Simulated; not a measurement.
# F2H2HfOS: single points with varied inputs

Aim: run F2H2HfOS under a spread of inputs, and see what each costs and gives.

Program: an electronic-structure code, Gaussian basis. Level of theory: the settings change from run to run. These are calculated values, not measurements.

## Step 1: The molecule

The geometry comes from an earlier relaxation with PBE0-D4 in a triple-zeta def2 set; it is a stationary point, not always the lowest conformer. Hf takes a core potential in def2 sets; no spin-orbit term is included.

SMILES `[OH][Hf]([F])([F])[SH]`, 7 atoms, charge 0, spin multiplicity 1.

Atoms are counted from 1 here; the program's logs count them from 0.

Bond lengths: O1–Hf2 1.900 Å, O1–H6 0.952 Å, Hf2–F3 1.903 Å, Hf2–F4 1.903 Å, Hf2–S5 2.455 Å, S5–H7 1.346 Å. Angles: Hf2–O1–H6 166.2°, O1–Hf2–F3 111.5°, O1–Hf2–F4 111.4°, O1–Hf2–S5 107.7°, F3–Hf2–F4 107.0°, F3–Hf2–S5 109.6°, F4–Hf2–S5 109.6°, Hf2–S5–H7 90.8°.

## Step 2: CAM-B3LYP/def2-mTZVPP

Options: the search for lower states set to light.

File in.yaml:

```yaml
crystal:
  periodic: [false, false, false]
  atoms:
    - {symbol: O, position_ang: [-1.077143, 0.356470, 0.992948]}
    - {symbol: Hf, position_ang: [0.226086, -0.598245, -0.007242]}
    - {symbol: F, position_ang: [1.595558, -1.295294, 1.115265]}
    - {symbol: F, position_ang: [-0.546852, -2.075911, -0.924169]}
    - {symbol: S, position_ang: [1.207533, 0.959089, -1.631885]}
    - {symbol: H, position_ang: [-1.752804, 0.635486, 1.603217]}
    - {symbol: H, position_ang: [0.409022, 1.950506, -1.193934]}
basis:
  gaussian: {orbitals: def2-mTZVPP}
hamiltonian: {xc: {name: CAM-B3LYP}}
scf: {lower_state_search: light}
```

Launch:

```bash
dft run in.yaml --threads 4 --pin off --events-out ev --progress --plain --max-ram 10444MiB
```

The log of the run:

```text
Functional definition: CAM-B3LYP
  name "CAM-B3LYP"
  cite "Yanai, Tew & Handy, Chem. Phys. Lett. 393, 51 (2004) doi:10.1016/j.cplett.2004.06.011"
  cite "Iikura, Tsuneda, Yanai & Hirao, J. Chem. Phys. 115, 3540 (2001) doi:10.1063/1.1383587"
  cite "Becke, Phys. Rev. A 38, 3098 (1988) doi:10.1103/PhysRevA.38.3098"
  cite "Lee, Yang & Parr, Phys. Rev. B 37, 785 (1988) doi:10.1103/PhysRevB.37.785"
  cite "Vosko, Wilk & Nusair, Can. J. Phys. 58, 1200 (1980) doi:10.1139/p80-159"
  parameter alpha = 0.19
  parameter beta = 0.46
  parameter omega = 0.33/bohr
  parameter ac = 0.81
  # Exact exchange under (alpha + beta erf(omega r))/r, Becke's under what is left of 1/r.
  exchange = (1 - alpha - beta)*b88_x + beta*b88_x_sr(omega) + alpha*exact_x + beta*exact_x_lr(omega)
  correlation = (1 - ac)*vwn5_c + ac*lyp_c
1179 factors; their error is unknown
395 factors; integrals over basis functions are off by at most 9.7e-6 eV
mean field evaluation 1: about -19654.2545 eV, gradient 7.8e1 eV
mean field evaluation 2: about -19635.0075 eV, gradient 1.4e2 eV
mean field evaluation 4: about -19663.8918 eV, gradient 2.4e0 eV
mean field evaluation 8: about -19663.9794 eV, gradient 1.5e-1 eV
mean field evaluation 16: about -19663.9794 eV, gradient 1.9e-5 eV
mean field -19663.97937624 eV, -722.6379133527 hartree, gradient 1.9e-5 eV, S^2 0.000000; 0 other end points of the search recorded, 0 dependent functions left out
reference -19663.97949258 eV, -722.6379176281 hartree; 28, 28 occupied and 117, 117 virtual orbitals, 1179 factors
Total energy: -19663.97949258 eV, -722.6379176281 hartree
```

Wall time 1.4 s (4 threads of Arm Neoverse V2, shared host); peak memory 0.32 GiB.

## Step 3: r2SCANh/def2-TZVP

Set apart from the defaults: a point charge of -1.00 e beside it.

Edit in.yaml of step 2 so:

```diff
@@ -11,4 +11,4 @@
 basis:
-  gaussian: {orbitals: def2-mTZVPP}
-hamiltonian: {xc: {name: CAM-B3LYP}}
-scf: {lower_state_search: light}
+  gaussian: {orbitals: def2-TZVP, point_charges: [{charge: -1.00, position_ang: [5.174, 0.403, -0.904]}]}
+hamiltonian: {xc: {name: r2SCANh}}
+output: {forces: true}
```

The command is unchanged.

The log of the run, cut to the lines that bear on the results:

```text
Functional definition: r2SCANh
  name "r2SCANh"
  cite "Bursch, Neugebauer, Ehlert & Grimme, J. Chem. Phys. 156, 134105 (2022) doi:10.1063/5.0086040"
  cite "Furness, Kaplan, Ning, Perdew & Sun, J. Phys. Chem. Lett. 11, 8208 (2020) doi:10.1021/acs.jpclett.0c02405"
  cite "Furness, Kaplan, Ning, Perdew & Sun, J. Phys. Chem. Lett. 11, 9248 (2020) doi:10.1021/acs.jpclett.0c03077"
  parent r2scan
[...]
1157 factors; their error is unknown
[...]
mean field -19663.01252456 eV, -722.6023822090 hartree, gradient 1.8e-5 eV, S^2 0.000000; 0 other end points of the search recorded, 0 dependent functions left out
[...]
reference -19663.01253752 eV, -722.6023826851 hartree; 28, 28 occupied and 154, 154 virtual orbitals, 1157 factors
Total energy: -19663.01253752 eV, -722.6023826851 hartree
Atom 0 at    -1.077143     0.356470     0.992948 Å, force    -0.514190     0.199369     0.343851 eV/Å
Atom 1 at     0.226086    -0.598245    -0.007242 Å, force     1.174046     0.270110    -0.316420 eV/Å
Atom 2 at     1.595558    -1.295294     1.115265 Å, force    -0.295190    -0.060568     0.055510 eV/Å
Atom 3 at    -0.546852    -2.075911    -0.924169 Å, force    -0.227097    -0.278942    -0.110879 eV/Å
Atom 4 at     1.207533     0.959089    -1.631885 Å, force    -0.139748    -0.029119     0.109398 eV/Å
Atom 5 at    -1.752804     0.635486     1.603217 Å, force     0.102541    -0.012331    -0.057736 eV/Å
Atom 6 at     0.409022     1.950506    -1.193934 Å, force    -0.063228    -0.069317    -0.009499 eV/Å
Dipole moment:    -0.168421     0.366271     0.338698 e Å
```

It took 4.7 s on 4 threads of Arm Neoverse V2, shared host; peak memory 0.45 GiB.

Largest force 1.246 eV/Å, dipole 2.53 D.

## Step 4: PBE0/def2-TZVPP

Options: the search for lower states set to full.

Edit in.yaml of step 3 so:

```diff
@@ -11,4 +11,5 @@
 basis:
-  gaussian: {orbitals: def2-TZVP, point_charges: [{charge: -1.00, position_ang: [5.174, 0.403, -0.904]}]}
-hamiltonian: {xc: {name: r2SCANh}}
+  gaussian: {orbitals: def2-TZVPP}
+hamiltonian: {xc: {name: PBE0}}
+scf: {lower_state_search: full}
 output: {forces: true}
```

Launched as before.

The log of the run, cut to the lines that bear on the results:

```text
Functional definition: PBE0
  name "PBE0"
  cite "Adamo & Barone, J. Chem. Phys. 110, 6158 (1999) doi:10.1063/1.478522"
  cite "Perdew, Burke & Ernzerhof, Phys. Rev. Lett. 77, 3865 (1996) doi:10.1103/PhysRevLett.77.3865"
  parent pbe
[...]
1300 factors; their error is unknown
[...]
mean field -19655.96918687 eV, -722.3435443229 hartree, gradient 6.1e-5 eV, S^2 0.000000; 3 other end points of the search recorded, 0 dependent functions left out
[...]
reference -19655.96921827 eV, -722.3435454771 hartree; 28, 28 occupied and 191, 191 virtual orbitals, 1300 factors
Total energy: -19655.96921827 eV, -722.3435454771 hartree
Atom 0 at    -1.077143     0.356470     0.992948 Å, force    -0.028893     0.008208     0.029157 eV/Å
Atom 1 at     0.226086    -0.598245    -0.007242 Å, force    -0.025377    -0.076154     0.055129 eV/Å
Atom 2 at     1.595558    -1.295294     1.115265 Å, force    -0.046077     0.024593    -0.035220 eV/Å
Atom 3 at    -0.546852    -2.075911    -0.924169 Å, force     0.023447     0.049454     0.030571 eV/Å
Atom 4 at     1.207533     0.959089    -1.631885 Å, force     0.011384     0.039404    -0.027552 eV/Å
Atom 5 at    -1.752804     0.635486     1.603217 Å, force     0.055513    -0.030757    -0.047806 eV/Å
Atom 6 at     0.409022     1.950506    -1.193934 Å, force     0.010002    -0.014748    -0.004279 eV/Å
Dipole moment:    -0.477313     0.322070     0.379328 e Å
```

It took 7.5 s on 4 threads of Arm Neoverse V2, shared host; peak memory 0.63 GiB.

Largest force 0.097 eV/Å, dipole 3.31 D.

## Step 5: CAM-B3LYP/def2-TZVP

This run has multiplicity 3, atoms shaken by 0.08 Å, a point charge of 1.00 e beside it, D3(BJ) dispersion, the search for lower states set to light.

File in.yaml:

```yaml
crystal:
  periodic: [false, false, false]
  atoms:
    - {symbol: O, position_ang: [-1.057923, 0.271833, 0.910633]}
    - {symbol: Hf, position_ang: [0.141484, -0.538833, -0.078135]}
    - {symbol: F, position_ang: [1.584354, -1.434763, 1.022884]}
    - {symbol: F, position_ang: [-0.351576, -1.908088, -0.857587]}
    - {symbol: S, position_ang: [1.288642, 0.893297, -1.690594]}
    - {symbol: H, position_ang: [-1.825362, 0.599607, 1.516235]}
    - {symbol: H, position_ang: [0.480619, 1.984175, -1.247994]}
basis:
  gaussian: {orbitals: def2-TZVP, point_charges: [{charge: 1.00, position_ang: [4.323, -0.090, -0.833]}]}
magnetization: {spin_polarized: true, initial_magnetization: 2}
hamiltonian: {xc: {name: CAM-B3LYP}, dispersion: d3bj}
scf: {lower_state_search: light}
output: {forces: true}
```

Same command.

The log of the run, cut to the lines that bear on the results:

```text
Functional definition: CAM-B3LYP
  name "CAM-B3LYP"
  cite "Yanai, Tew & Handy, Chem. Phys. Lett. 393, 51 (2004) doi:10.1016/j.cplett.2004.06.011"
  cite "Iikura, Tsuneda, Yanai & Hirao, J. Chem. Phys. 115, 3540 (2001) doi:10.1063/1.1383587"
  cite "Becke, Phys. Rev. A 38, 3098 (1988) doi:10.1103/PhysRevA.38.3098"
  cite "Lee, Yang & Parr, Phys. Rev. B 37, 785 (1988) doi:10.1103/PhysRevB.37.785"
  cite "Vosko, Wilk & Nusair, Can. J. Phys. 58, 1200 (1980) doi:10.1139/p80-159"
[...]
  # Exact exchange under (alpha + beta erf(omega r))/r, Becke's under what is left of 1/r.
[...]
1195 factors; their error is unknown
270 factors; integrals over basis functions are off by at most 1.8e-5 eV
[...]
mean field -19658.04229010 eV, -722.4197294614 hartree, gradient 2.5e-5 eV, S^2 2.006994; 6 other end points of the search recorded, 0 dependent functions left out
[...]
reference -19658.04243313 eV, -722.4197347178 hartree; 29, 27 occupied and 153, 155 virtual orbitals, 1195 factors
Total energy: -19658.17302549 eV, -722.4245338985 hartree
Atom 0 at    -1.057923     0.271833     0.910633 Å, force    -6.920823     3.867371     5.347216 eV/Å
Atom 1 at     0.141484    -0.538833    -0.078135 Å, force    10.014756     4.555699     3.923033 eV/Å
Atom 2 at     1.584354    -1.434763     1.022884 Å, force    -0.909479     1.127614    -0.670389 eV/Å
Atom 3 at    -0.351576    -1.908088    -0.857587 Å, force    -4.492265   -10.003549    -5.963440 eV/Å
Atom 4 at     1.288642     0.893297    -1.690594 Å, force     2.382656    -0.901951    -1.084705 eV/Å
Atom 5 at    -1.825362     0.599607     1.516235 Å, force     2.179574    -0.915887    -1.748393 eV/Å
Atom 6 at     0.480619     1.984175    -1.247994 Å, force    -1.720772     2.476212     0.226527 eV/Å
Dipole moment:    -1.437548     0.412916     0.180491 e Å
```

It took 12 s on 4 threads of Arm Neoverse V2, shared host; peak memory 0.7 GiB.

Largest force 12.483 eV/Å, dipole 7.24 D, ⟨S²⟩ 2.007.

## Step 6: wB97/def2-mTZVP

This run has atoms shaken by 0.15 Å.

File in.yaml:

```yaml
crystal:
  periodic: [false, false, false]
  atoms:
    - {symbol: O, position_ang: [-1.263582, 0.778537, 1.014430]}
    - {symbol: Hf, position_ang: [0.223313, -0.447233, 0.024898]}
    - {symbol: F, position_ang: [1.554281, -1.420075, 1.026949]}
    - {symbol: F, position_ang: [-0.358709, -2.088734, -0.865435]}
    - {symbol: S, position_ang: [1.367811, 1.109879, -1.888760]}
    - {symbol: H, position_ang: [-1.601597, 0.462030, 1.707749]}
    - {symbol: H, position_ang: [0.616895, 1.896359, -1.164002]}
basis:
  gaussian: {orbitals: def2-mTZVP}
hamiltonian: {xc: {name: wB97}}
output: {forces: true}
```

Launched as before.

The log of the run, cut to the lines that bear on the results:

```text
Functional definition: wB97
  name "wB97"
  cite "Chai & Head-Gordon, J. Chem. Phys. 128, 084106 (2008) doi:10.1063/1.2834918"
  cite "Becke, J. Chem. Phys. 107, 8554 (1997) doi:10.1063/1.475007"
[...]
  # The coefficients of nought are those of the uniform gas.
[...]
      + integral(e_c_pw_opposite_spin*poly(b97_u_opposite, 1, cos1, cos2, cos3, cos4))
1080 factors; their error is unknown
418 factors; integrals over basis functions are off by at most 1.9e-5 eV
[...]
mean field -19663.08356880 eV, -722.6049930366 hartree, gradient 3.5e-5 eV, S^2 0.000000; 0 other end points of the search recorded, 0 dependent functions left out
[...]
reference -19663.08355825 eV, -722.6049926491 hartree; 28, 28 occupied and 98, 98 virtual orbitals, 1080 factors
Total energy: -19663.08355825 eV, -722.6049926491 hartree
Atom 0 at    -1.263582     0.778537     1.014430 Å, force     6.975320     1.802026   -10.510900 eV/Å
Atom 1 at     0.223313    -0.447233     0.024898 Å, force    -0.342830     0.519920    -1.208561 eV/Å
Atom 2 at     1.554281    -1.420075     1.026949 Å, force    -0.658559     0.954977    -0.094266 eV/Å
Atom 3 at    -0.358709    -2.088734    -0.865435 Å, force    -0.017345     1.533687     0.650213 eV/Å
Atom 4 at     1.367811     1.109879    -1.888760 Å, force    -0.505466    -2.413948     1.458988 eV/Å
Atom 5 at    -1.601597     0.462030     1.707749 Å, force    -4.758524    -3.826638     9.273584 eV/Å
Atom 6 at     0.616895     1.896359    -1.164002 Å, force    -0.692596     1.429975     0.430942 eV/Å
Dipole moment:    -0.334028     0.104350     0.552963 e Å
```

It took 4.1 s on 4 threads of Arm Neoverse V2, shared host; peak memory 0.28 GiB.

Largest force 12.743 eV/Å, dipole 3.14 D.

(Continued in part 2 of 2.)
